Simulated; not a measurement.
A run of the program is set up as follows.

The input input.yaml:

```yaml
crystal:
  lattice:
    - [-2.022982, 2.022982, 3.673617]
    - [2.022982, -2.022982, 3.673617]
    - [2.022982, 2.022982, -3.673617]
  atoms:
    - { symbol: Cu, position: [0.008646, 0.014122, 0.023824] }
    - { symbol: Cu, position: [0.730476, 0.247799, 0.488209] }
    - { symbol: Cu, position: [0.263405, 0.757175, 0.509104] }
    - { symbol: O, position: [0.504929, -0.003726, 0.501008] }
    - { symbol: O, position: [0.008464, 0.503083, 0.500197] }
hamiltonian:
  xc: pbesol
  pseudopotentials: { kind: paw }
kpoints:
  mp_grid: { grid: [9, 9, 9] }
scf:
  occupations: { method: fermi_dirac, width: 0.05 }
output:
  forces: true
  stress: true
  eigenvalues: true
  write_density: true
  write_potential: true
  elf: true
  volumetric_format: npy
```

Potentials or basis: built-in PAW.

Command:

```console
$ dft run input.yaml --threads 2 --pin off --max-ram 5632MiB --backend cpu --events-out ev --progress --plain --runs-dir out
```

Question: What does it give for the band gap on the k mesh?

Answer: None (metal or under the smearing width).

Question: Estimate the largest force.

Answer: 1.223 eV/Å.

Forces on the atoms (eV/Å):
```
Cu  -0.541 -0.224  0.026
Cu   0.014  0.187  1.209
Cu   0.025 -0.035 -0.636
O    0.061  0.086  0.023
O    0.441 -0.014 -0.623
```

Caveat: an odd number of electrons without spin polarisation forces a metal; a magnetic or distorted state may lie lower; the run has no spin polarisation; semilocal functionals often make such compounds metallic where correlation or magnetic order opens a gap, which also shifts bond lengths; the PAW data sets come from PBE, with cores solved anew for the run's functional, which leaves a small shift of forces and pressure.
